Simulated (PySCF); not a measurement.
# wB97X-V/STO-3G run of AlH2I (SMILES [H][Al]([H])[I])

What is the vertical singlet–triplet gap of AlH2I at wB97X-V/STO-3G? The job is set up through a Python script.

The calculation is run with PySCF 2.14.0.

14 further runs of the same task are left out: 1 that didn't finish, 13 set aside as unsound or not needed.

## 1. Starting point

The species is AlH2I (4 atoms), meant as a singlet with charge 0. As SMILES, `[H][Al]([H])[I]`. Geometry: a GFN2-xTB relaxation, a rough one for these elements and not checked as a minimum.

Bond lengths: Al1–I4 2.507 Å, Al1–H2 1.536 Å, Al1–H3 1.536 Å. Angles: H2–Al1–I4 121.9°, H3–Al1–I4 121.9°, H2–Al1–H3 116.2°.

## 2. A single-point energy at wB97X-V/STO-3G

File input.xyz:

```xyz
4

Al     0.113430     0.189630     0.001250
H      1.649170     0.216880     0.010570
H     -0.589150     1.555320    -0.022240
I     -1.173450    -1.961840     0.010420
```

File job.py:

```python
from pyscf import gto, dft

mol = gto.M(
    atom='input.xyz',
    max_memory=1860,
    basis='sto-3g',
    verbose=4,
    spin=0,
)

mf = dft.RKS(mol)
mf.xc = 'wb97x-v'
mf.nlcgrids.level = 1
mf.grids.level = 5
mf.conv_tol = 1e-10
mf.kernel()
if not mf.converged:
    mf = mf.newton().run(mf.mo_coeff, mf.mo_occ)

energy = mf.e_tot
print(f'total energy: {energy:.8f} hartree')
```

On the command line:

```console
OMP_NUM_THREADS=1 python job.py
```

Standard output:

```text
PySCF version 2.14.0

[INPUT] num. atoms = 4
[INPUT] num. electrons = 68
[INPUT] charge = 0
[INPUT] spin (= nelec alpha-beta = 2S) = 0
[INPUT] symmetry False subgroup None
[INPUT] Mole.unit = angstrom
[INPUT] Symbol           X                Y                Z      unit          X                Y                Z       unit  Magmom
[INPUT]  1 Al     0.113430000000   0.189630000000   0.001250000000 AA    0.214351634309   0.358348765001   0.002362157656 Bohr   0.0
[INPUT]  2 H      1.649170000000   0.216880000000   0.010570000000 AA    3.116479632849   0.409843801896   0.019974405137 Bohr   0.0
[INPUT]  3 H     -0.589150000000   1.555320000000  -0.022240000000 AA   -1.113332146288   2.939128836059  -0.042027509010 Bohr   0.0
[INPUT]  4 I     -1.173450000000  -1.961840000000   0.010420000000 AA   -2.217499120871  -3.707340300217   0.019690946218 Bohr   0.0

nuclear repulsion = 170.326962369566
number of shells = 18
number of NR pGTOs = 114
number of NR cGTOs = 38
basis = sto-3g
ecp = {}

******** <class 'pyscf.dft.rks.RKS'> ********
method = RKS
initial guess = minao
damping factor = 0
level_shift factor = 0
DIIS = <class 'pyscf.scf.diis.CDIIS'>
diis_start_cycle = 1
diis_space = 8
diis_damp = 0
SCF conv_tol = 1e-10
SCF conv_tol_grad = None
SCF max_cycles = 50
direct_scf = True
direct_scf_tol = 1e-13
XC library pyscf.dft.libxc version 7.0.0
    S. Lehtola, C. Steigemann, M. J.T. Oliveira, and M. A.L. Marques.,  SoftwareX 7, 1–5 (2018)
XC functionals = wb97x-v
    N. Mardirossian and M. Head-Gordon.,  Phys. Chem. Chem. Phys. 16, 9904-9924 (2014)
radial grids:
    Treutler-Ahlrichs [JCP 102, 346 (1995); DOI:10.1063/1.469408] (M4) radial grids

becke partition: Becke, JCP 88, 2547 (1988); DOI:10.1063/1.454033
pruning grids: <function nwchem_prune>
grids dens level: 5
symmetrized grids: False
atomic radii adjust function: <function treutler_atomic_radii_adjust>
** Following is NLC and NLC Grids **
NLC functional = wb97x-v
radial grids:
    Treutler-Ahlrichs [JCP 102, 346 (1995); DOI:10.1063/1.469408] (M4) radial grids

becke partition: Becke, JCP 88, 2547 (1988); DOI:10.1063/1.454033
pruning grids: <function nwchem_prune>
grids dens level: 1
symmetrized grids: False
atomic radii adjust function: <function treutler_atomic_radii_adjust>
small_rho_cutoff = 0
Set gradient conv threshold to 1e-05
Initial guess from minao.
tot grids = 136952
tot grids = 19328
init E= -7071.21689791164
  HOMO = -0.450106986837155  LUMO = -0.0651566779056546  gap/eV = 10.47503
cycle= 1 E= -7093.18523955956  delta_E=  -22  |g|= 0.29  |ddm|= 1.98
  HOMO = -0.203252590454335  LUMO = 0.136924085638893  gap/eV = 9.25668
cycle= 2 E= -7093.24597954608  delta_E= -0.0607  |g|= 0.0755  |ddm|=    1
  HOMO = -0.246133583624167  LUMO = 0.201778094361245  gap/eV = 12.18830
cycle= 3 E= -7093.24795812264  delta_E= -0.00198  |g|= 0.0134  |ddm|= 0.131
  HOMO = -0.254337531101981  LUMO = 0.203892594378804  gap/eV = 12.46908
cycle= 4 E= -7093.24809579127  delta_E= -0.000138  |g|= 0.00251  |ddm|= 0.0385
  HOMO = -0.253639843913101  LUMO = 0.203506538804081  gap/eV = 12.43959
cycle= 5 E= -7093.24810320038  delta_E= -7.41e-06  |g|= 0.000347  |ddm|= 0.0107
  HOMO = -0.25356523823442  LUMO = 0.203525390887046  gap/eV = 12.43807
cycle= 6 E= -7093.24810338978  delta_E= -1.89e-07  |g|= 5.78e-05  |ddm|= 0.00184
  HOMO = -0.253570371612564  LUMO = 0.203527999998252  gap/eV = 12.43828
cycle= 7 E= -7093.24810339503  delta_E= -5.25e-09  |g|= 5.35e-06  |ddm|= 0.000333
  HOMO = -0.253570401725547  LUMO = 0.203528270242421  gap/eV = 12.43829
cycle= 8 E= -7093.24810339505  delta_E= -1.64e-11  |g|= 3.71e-07  |ddm|= 1.76e-05
  HOMO = -0.253570367624405  LUMO = 0.203528316937826  gap/eV = 12.43829
Extra cycle  E= -7093.24810339504  delta_E= 9.09e-13  |g|= 1.07e-07  |ddm|= 1.07e-06
converged SCF energy = -7093.24810339504
total energy: -7093.24810340 hartree
```

Wall time 16 s (1 thread of Arm Neoverse V1, shared host); peak memory 0.25 GiB.

## 3. The triplet at the same level

File job.py:

```python
from pyscf import gto, dft

mol = gto.M(
    atom='''
Al     0.214352     0.358349     0.002362
H      3.116480     0.409844     0.019974
H     -1.113332     2.939129    -0.042028
I     -2.217499    -3.707340     0.019691
''',
    spin=2,
    verbose=3,
    basis='sto-3g',
    unit='bohr',
    max_memory=1860,
    charge=0,
)

myscf = dft.UKS(mol, xc='wb97x-v')
myscf.nlcgrids.level = 1
myscf.grids.level = 5
myscf.conv_tol = 1e-10
myscf.kernel()
if not myscf.converged:
    myscf = myscf.newton().run(myscf.mo_coeff, myscf.mo_occ)

energy = myscf.e_tot
print('Final energy', energy)
```

On the command line:

```console
OMP_NUM_THREADS=1 python job.py
```

Standard output:

```text
WARN: HOMO -0.0651566786954041 >= LUMO -0.450106990735613

WARN: HOMO -0.000248394043974642 >= LUMO -0.114082846044866

WARN: HOMO 0.0126527038366282 >= LUMO -0.0909783983199337

WARN: HOMO 0.0194588546100571 >= LUMO -0.0523595989191159

WARN: HOMO 0.023456938687838 >= LUMO -0.0608178744666065

WARN: HOMO 0.0269525867146727 >= LUMO -0.0561989201470331

WARN: HOMO 0.0307526180633095 >= LUMO -0.0528145064491112

WARN: HOMO 0.0309615738234047 >= LUMO -0.0527120738202047

WARN: HOMO 0.0307874831089049 >= LUMO -0.0527171278235954

WARN: HOMO 0.0307406002213169 >= LUMO -0.0527902678432173

WARN: HOMO 0.030748324319644 >= LUMO -0.0528097447860054

WARN: HOMO 0.0307328912772591 >= LUMO -0.0527722833289656

WARN: HOMO 0.0306242343347186 >= LUMO -0.052861087937347

WARN: HOMO 0.0253318848184254 >= LUMO -0.0523987545996759

WARN: HOMO 0.0237321694350315 >= LUMO -0.0522453875180041

WARN: HOMO 0.0276198335658641 >= LUMO -0.0531244950733317

WARN: HOMO 0.0288777775051131 >= LUMO -0.0534537760466083

WARN: HOMO 0.0311278965785612 >= LUMO -0.0536858648238996

WARN: HOMO 0.0309790520287034 >= LUMO -0.0536702634491427

WARN: HOMO 0.0311273119889482 >= LUMO -0.053685216090034

WARN: HOMO 0.0310842806274975 >= LUMO -0.0536799338593079

WARN: HOMO 0.0310861724216741 >= LUMO -0.0536809400223256

WARN: HOMO 0.0310896115367667 >= LUMO -0.0536813689146187

converged SCF energy = -7092.95722587027  <S^2> = 2.0051338  2S+1 = 3.0034206
Final energy -7092.9572258702665
```

Wall time 42 s (1 thread of Arm Neoverse V1, shared host); peak memory 0.25 GiB.

## 4. What came out

At wB97X-V/STO-3G:

| quantity | value |
| --- | --- |
| singlet: total energy | -7093.24810 Eh |
| singlet: dipole moment | 2.84 D |
| singlet: HOMO energy | -6.90 eV |
| singlet: LUMO energy | 5.54 eV |
| singlet: HOMO–LUMO gap | 12.44 eV |
| triplet: total energy | -7092.95723 Eh |
| triplet: dipole moment | 1.42 D |
| triplet: HOMO energy (highest over α and β) | 0.85 eV |
| triplet: ⟨S²⟩ | 2.005 |
| vertical energy of the triplet above the singlet | 7.915 eV |

What this shows: At this shape the triplet lies 7.92 eV (183 kcal/mol) above the singlet. In a minimal basis such a difference can be off by several eV, whatever the method. Mulliken charges (singlet) run from -0.34 on I4 to +0.78 on Al1. Relativity is left out (singlet) although the molecule holds a heavy atom. Mulliken charges (triplet) run from -0.25 on H2 to +0.48 on Al1. Relativity is left out (triplet) although the molecule holds a heavy atom.
